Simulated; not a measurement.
# CO on a Ru(001) slab cut from the P6_3/mmc phase: a probe moved over the surface at fixed height, part 2 of 2

Aim: map the energy of CO on a Ru(001) slab cut from the P6_3/mmc phase (16 atoms of substrate and one adsorbate in a 2 × 2 cell) over two coordinates, and find its wells, ridges and stiffness.

DFT PBE+D3(BJ), scalar-relativistic, plane waves, PAW. Earlier steps stand in the parts before.

### 6 Point (0/6, 1/6) of the map's two axes

input.yaml

```yaml
crystal:
  lattice:
    - [5.3951895594, 0.0, 0.0]
    - [-2.6975947797, 4.6723712167, 0.0]
    - [0.0, 0.0, 25.0883144398]
  atoms:
    - { symbol: Ru, position: [0.3333333333, 0.1666666667, 0.1594367772] }
    - { symbol: Ru, position: [0.3333333333, 0.6666666667, 0.1594367772] }
    - { symbol: Ru, position: [0.8333333333, 0.1666666667, 0.1594367772] }
    - { symbol: Ru, position: [0.8333333333, 0.6666666667, 0.1594367772] }
    - { symbol: Ru, position: [0.1666666667, 0.3333333333, 0.2444528113] }
    - { symbol: Ru, position: [0.1666666667, 0.8333333333, 0.2444528113] }
    - { symbol: Ru, position: [0.6666666667, 0.3333333333, 0.2444528113] }
    - { symbol: Ru, position: [0.6666666667, 0.8333333333, 0.2444528113] }
    - { symbol: Ru, position: [0.3333333333, 0.1666666667, 0.3293143402] }
    - { symbol: Ru, position: [0.3333333333, 0.6666666667, 0.3293143402] }
    - { symbol: Ru, position: [0.8333333333, 0.1666666667, 0.3293143402] }
    - { symbol: Ru, position: [0.8333333333, 0.6666666667, 0.3293143402] }
    - { symbol: Ru, position: [0.1666666667, 0.3333333333, 0.412076884] }
    - { symbol: Ru, position: [0.1666666667, 0.8333333333, 0.412076884] }
    - { symbol: Ru, position: [0.6666666667, 0.3333333333, 0.412076884] }
    - { symbol: Ru, position: [0.6666666667, 0.8333333333, 0.412076884] }
    - { symbol: O, position: [0.1666666667, 0.4166666667, 0.5555699835] }
    - { symbol: C, position: [0.1666666667, 0.4166666667, 0.601408057] }
basis:
  ecutwfc: 420
kpoints:
  mp_grid: { grid: [6, 6, 1] }
hamiltonian:
  xc: pbe
  dispersion: d3bj
scf:
  occupations: { method: gaussian, width: 0.1 }
output:
  forces: true
  eigenvalues: true
efield:
  axis: 3
  dipole_correction: true
  ramp_width: 0.04
```

The run is started by

```console
dft run input.yaml --threads 4 --pin off --max-ram 12288MiB --backend cpu --events-out ev --progress --plain --runs-dir out
```

Log (excerpt; [...] marks lines left out):

```text
Warning: RAYON_NUM_THREADS=4 ignored (pool sized by the plan → 4); use --threads N
[...]
Pseudopotentials: kind: paw
Pseudopotential: Ru, paw, valence charge 16, recommended cutoff 420 eV (normal), Ru.paw
Pseudopotential: O, paw, valence charge 6, recommended cutoff 420 eV (normal), O.paw
Pseudopotential: C, paw, valence charge 4, recommended cutoff 420 eV (normal), C.paw
Functional definition: PBE
[...]
Crystal: 18 atoms, lattice volume = 632.434 Å³
Basis set: ecut = 420 eV, 12245 PW (Γ), exchange–correlation on 80×80×360 points (8 copies of the dense FFT grid, shifted against one another)
Bands: 160, of which v1, the nominal top of the filled ones, is band 133 counted from 1 (132 counted from 0)
Symmetry: 1 space group operations
Space group: P1 (ITA 1), of the structure as read, at distance tolerance 8.6e-5 Å
k-points: 20 of 36 (time reversal used)
[...]
SCF converged after 10 iterations
Free energy (F): -94874.764766 eV
[...]
E sigma→0 (E₀):  -94874.717319 eV
Entropy (-TS):   -0.094893 eV (-5.272 meV/atom)
Fermi energy:    5.151774 eV
Dipole field:    D = -0.002739 V/Å  (p = -0.009572 e·Å, saw-weighted, corrected)
Work function:   Φ+ = 5.1537 eV   Φ− = 5.0850 eV
Levels:          The Fermi level and band energies are counted from a zero that moves with the ramp; work functions are not
[...]
--- Forces (eV/Å), atoms counted from 1 ---
  atom   1  Ru     0.00237721    -0.00057120     0.51557515
  atom   2  Ru    -0.00053659     0.00153861     0.51759958
  atom   3  Ru    -0.00232625     0.00006474     0.51634364
  atom   4  Ru     0.00054170    -0.00111733     0.51503523
  atom   5  Ru     0.00012922    -0.00044200    -0.51778987
  atom   6  Ru    -0.00198151    -0.00074007    -0.52105500
  atom   7  Ru    -0.00002946     0.00221674    -0.52031997
  atom   8  Ru     0.00174169    -0.00066800    -0.52167529
[...]
--- Band table (eV; the first three rows and the last of 20) ---
[...]
```

Wall time 57 s (4 threads of Arm Neoverse V1, shared host); peak memory 2.8 GiB.

Read from this run: work function 5.15 eV (top face), 5.08 eV (bottom face); dipole along +c -0.010 e·Å per cell.

### 7 Grid point (0/6, 3/6) of the map's two axes

input.yaml, as its differences from that of step 6:

```diff
@@ -22,4 +22,4 @@
     - { symbol: Ru, position: [0.6666666667, 0.8333333333, 0.412076884] }
-    - { symbol: O, position: [0.1666666667, 0.4166666667, 0.5555699835] }
-    - { symbol: C, position: [0.1666666667, 0.4166666667, 0.601408057] }
+    - { symbol: O, position: [0.1666666667, 0.5833333333, 0.5555699835] }
+    - { symbol: C, position: [0.1666666667, 0.5833333333, 0.601408057] }
 basis:
```

The run is started by

```console
dft run input.yaml --threads 4 --pin off --max-ram 12288MiB --backend cpu --events-out ev --progress --plain --runs-dir out
```

Log (excerpt; [...] marks lines left out):

```text
[...]
SCF converged after 10 iterations
Free energy (F): -94874.761408 eV
[...]
E sigma→0 (E₀):  -94874.713944 eV
Entropy (-TS):   -0.094929 eV (-5.274 meV/atom)
Fermi energy:    5.149504 eV
Dipole field:    D = -0.002997 V/Å  (p = -0.010473 e·Å, saw-weighted, corrected)
Work function:   Φ+ = 5.1603 eV   Φ− = 5.0851 eV
Levels:          The Fermi level and band energies are counted from a zero that moves with the ramp; work functions are not
[...]
--- Forces (eV/Å), atoms counted from 1 ---
  atom   1  Ru     0.00205618     0.00118714     0.51457517
  atom   2  Ru    -0.00052566    -0.00030349     0.51872440
  atom   3  Ru    -0.00198194     0.00169098     0.51531375
  atom   4  Ru     0.00047346    -0.00256190     0.51531375
  atom   5  Ru    -0.00044973    -0.00115768    -0.51963474
  atom   6  Ru    -0.00122744     0.00018936    -0.51963474
  atom   7  Ru     0.00081922     0.00047297    -0.51879962
  atom   8  Ru     0.00106922     0.00061731    -0.52176386
[...]
--- Band table (eV; the first three rows and the last of 13) ---
[...]
```

Run time: 38 s. Hardware: 4 threads of Arm Neoverse V1, shared host; peak memory 2.4 GiB.

Read from this run: work function 5.16 eV (top face), 5.09 eV (bottom face); dipole along +c -0.010 e·Å per cell.

### 8 Grid point (1/6, 2/6) of the map's two axes

input.yaml, as its differences from that of step 7:

```diff
@@ -22,4 +22,4 @@
     - { symbol: Ru, position: [0.6666666667, 0.8333333333, 0.412076884] }
-    - { symbol: O, position: [0.1666666667, 0.5833333333, 0.5555699835] }
-    - { symbol: C, position: [0.1666666667, 0.5833333333, 0.601408057] }
+    - { symbol: O, position: [0.25, 0.5, 0.5555699835] }
+    - { symbol: C, position: [0.25, 0.5, 0.601408057] }
 basis:
```

The run is started by

```console
dft run input.yaml --threads 4 --pin off --max-ram 12288MiB --backend cpu --events-out ev --progress --plain --runs-dir out
```

Log (excerpt; [...] marks lines left out):

```text
[...]
SCF converged after 10 iterations
Free energy (F): -94874.763068 eV
[...]
E sigma→0 (E₀):  -94874.715615 eV
Entropy (-TS):   -0.094906 eV (-5.273 meV/atom)
Fermi energy:    5.150644 eV
Dipole field:    D = -0.002869 V/Å  (p = -0.010027 e·Å, saw-weighted, corrected)
Work function:   Φ+ = 5.1570 eV   Φ− = 5.0850 eV
Levels:          The Fermi level and band energies are counted from a zero that moves with the ramp; work functions are not
[...]
--- Forces (eV/Å), atoms counted from 1 ---
  atom   1  Ru     0.00273891     0.00061326     0.51530056
  atom   2  Ru     0.00000000     0.00086822     0.51877149
  atom   3  Ru    -0.00273891     0.00061326     0.51530056
  atom   4  Ru     0.00000000    -0.00220084     0.51489946
  atom   5  Ru     0.00000000    -0.00098979    -0.51848575
  atom   6  Ru    -0.00180161    -0.00010968    -0.52133311
  atom   7  Ru     0.00000000     0.00177808    -0.51924403
  atom   8  Ru     0.00180161    -0.00010968    -0.52133311
[...]
--- Band table (eV; the first three rows and the last of 13) ---
[...]
```

Wall time 38 s (4 threads of Arm Neoverse V1, shared host); peak memory 2.4 GiB.

Read from this run: work function 5.16 eV (top face), 5.09 eV (bottom face); dipole along +c -0.010 e·Å per cell.

### 9 The run at (1/6, 4/6) of the map's two axes

input.yaml, as its differences from that of step 8:

```diff
@@ -22,4 +22,4 @@
     - { symbol: Ru, position: [0.6666666667, 0.8333333333, 0.412076884] }
-    - { symbol: O, position: [0.25, 0.5, 0.5555699835] }
-    - { symbol: C, position: [0.25, 0.5, 0.601408057] }
+    - { symbol: O, position: [0.25, 0.6666666667, 0.5555699835] }
+    - { symbol: C, position: [0.25, 0.6666666667, 0.601408057] }
 basis:
```

The run is started by

```console
dft run input.yaml --threads 4 --pin off --max-ram 12288MiB --backend cpu --events-out ev --progress --plain --runs-dir out
```

Log (excerpt; [...] marks lines left out):

```text
[...]
SCF converged after 10 iterations
Free energy (F): -94874.761381 eV
[...]
E sigma→0 (E₀):  -94874.713921 eV
Entropy (-TS):   -0.094920 eV (-5.273 meV/atom)
Fermi energy:    5.149494 eV
Dipole field:    D = -0.002999 V/Å  (p = -0.010483 e·Å, saw-weighted, corrected)
Work function:   Φ+ = 5.1604 eV   Φ− = 5.0851 eV
Levels:          The Fermi level and band energies are counted from a zero that moves with the ramp; work functions are not
[...]
--- Forces (eV/Å), atoms counted from 1 ---
  atom   1  Ru     0.00246186     0.00178289     0.51470151
  atom   2  Ru     0.00007066    -0.00027053     0.51949512
  atom   3  Ru    -0.00243311     0.00160365     0.51482334
  atom   4  Ru    -0.00013539    -0.00308351     0.51497151
  atom   5  Ru    -0.00050467    -0.00158405    -0.52060299
  atom   6  Ru    -0.00127722     0.00058475    -0.51955915
  atom   7  Ru     0.00090691    -0.00015716    -0.51840906
  atom   8  Ru     0.00122550     0.00107539    -0.52137179
[...]
--- Band table (eV; the first three rows and the last of 20) ---
[...]
```

Wall time 57 s (4 threads of Arm Neoverse V1, shared host); peak memory 2.8 GiB.

Read from this run: work function 5.16 eV (top face), 5.09 eV (bottom face); dipole along +c -0.010 e·Å per cell.

### 10 The run at (3/6, 2/6) of the map's two axes

input.yaml, as its differences from that of step 9:

```diff
@@ -22,4 +22,4 @@
     - { symbol: Ru, position: [0.6666666667, 0.8333333333, 0.412076884] }
-    - { symbol: O, position: [0.25, 0.6666666667, 0.5555699835] }
-    - { symbol: C, position: [0.25, 0.6666666667, 0.601408057] }
+    - { symbol: O, position: [0.4166666667, 0.5, 0.5555699835] }
+    - { symbol: C, position: [0.4166666667, 0.5, 0.601408057] }
 basis:
```

The run is started by

```console
dft run input.yaml --threads 4 --pin off --max-ram 12288MiB --backend cpu --events-out ev --progress --plain --runs-dir out
```

Log (excerpt; [...] marks lines left out):

```text
[...]
SCF converged after 10 iterations
Free energy (F): -94874.761443 eV
[...]
E sigma→0 (E₀):  -94874.713973 eV
Entropy (-TS):   -0.094939 eV (-5.274 meV/atom)
Fermi energy:    5.149515 eV
Dipole field:    D = -0.002994 V/Å  (p = -0.010465 e·Å, saw-weighted, corrected)
Work function:   Φ+ = 5.1603 eV   Φ− = 5.0851 eV
Levels:          The Fermi level and band energies are counted from a zero that moves with the ramp; work functions are not
[...]
--- Forces (eV/Å), atoms counted from 1 ---
  atom   1  Ru     0.00133455     0.00153181     0.51625426
  atom   2  Ru     0.00129555    -0.00004288     0.51749945
  atom   3  Ru    -0.00142022     0.00005515     0.51454945
  atom   4  Ru    -0.00127865    -0.00157058     0.51555745
  atom   5  Ru     0.00014155    -0.00044414    -0.51893291
  atom   6  Ru    -0.00074142     0.00000717    -0.52188082
  atom   7  Ru    -0.00038583     0.00091655    -0.51929853
  atom   8  Ru     0.00101729    -0.00033868    -0.51960159
[...]
--- Band table (eV; the first three rows and the last of 20) ---
[...]
```

Wall time 58 s (4 threads of Arm Neoverse V1, shared host); peak memory 2.8 GiB.

From the log: work function 5.16 eV (top face), 5.09 eV (bottom face); dipole along +c -0.010 e·Å per cell.

### 11 Energy over the grid

10 points were computed, 26 more follow by symmetry. Energies in meV, from the lowest computed point:

```csv
"position of O17 along the second surface vector, from above Ru13 ↓, position of O17 along the first surface vector, from above Ru13 →",0/6,1/6,2/6,3/6,4/6,5/6
5/6,1.12,2.82,4.51,4.51,2.82,1.12
4/6,3.36,4.51,5.07,4.51,3.36,2.79
3/6,4.48,4.51,4.51,4.48,4.44,4.44
2/6,3.36,2.82,3.36,4.44,4.97,4.44
1/6,1.12,1.12,2.79,4.44,4.44,2.79
0/6,0.00,1.12,3.36,4.48,3.36,1.12
```

Energy (meV) at eleven even steps along the easiest path on the interpolated surface, from (0/6, 0/6) of the map's two axes: 0.00, 0.36, 1.39, 2.73, 3.89, 4.48, 4.02, 2.92, 1.57, 0.47, 0.00.

### 12 What came out

What follows sums up all 2 parts.

| quantity | value |
| --- | --- |
| lowest point | the top site over a surface Ru atom, (0/6, 0/6) of the map's two axes |
| highest computed point | (2/6, 4/6) of the map's two axes, 5.07 meV above the lowest |
| time for all points | 6.7 min on 4 threads, shared host |

The lowest computed point is at the top site over a surface Ru atom, (0/6, 0/6) of the map's two axes. The grid shows no other well, apart from its symmetry copies. The highest computed point, a threefold hollow over a second-layer Ru atom, (2/6, 4/6) of the map's two axes, lies 5.07 meV above the lowest. On the interpolated surface the easiest way out of the lowest well to its copy in the next cell or period passes a barrier of about 4.5 meV. The runs have no spin polarisation; a magnetic state may lie lower. The host is rigid and the atom is kept to this plane, so wells and barriers of the map are not those of diffusion. The final runs have no spin polarisation, so no magnetic state was tried and one may lie lower.
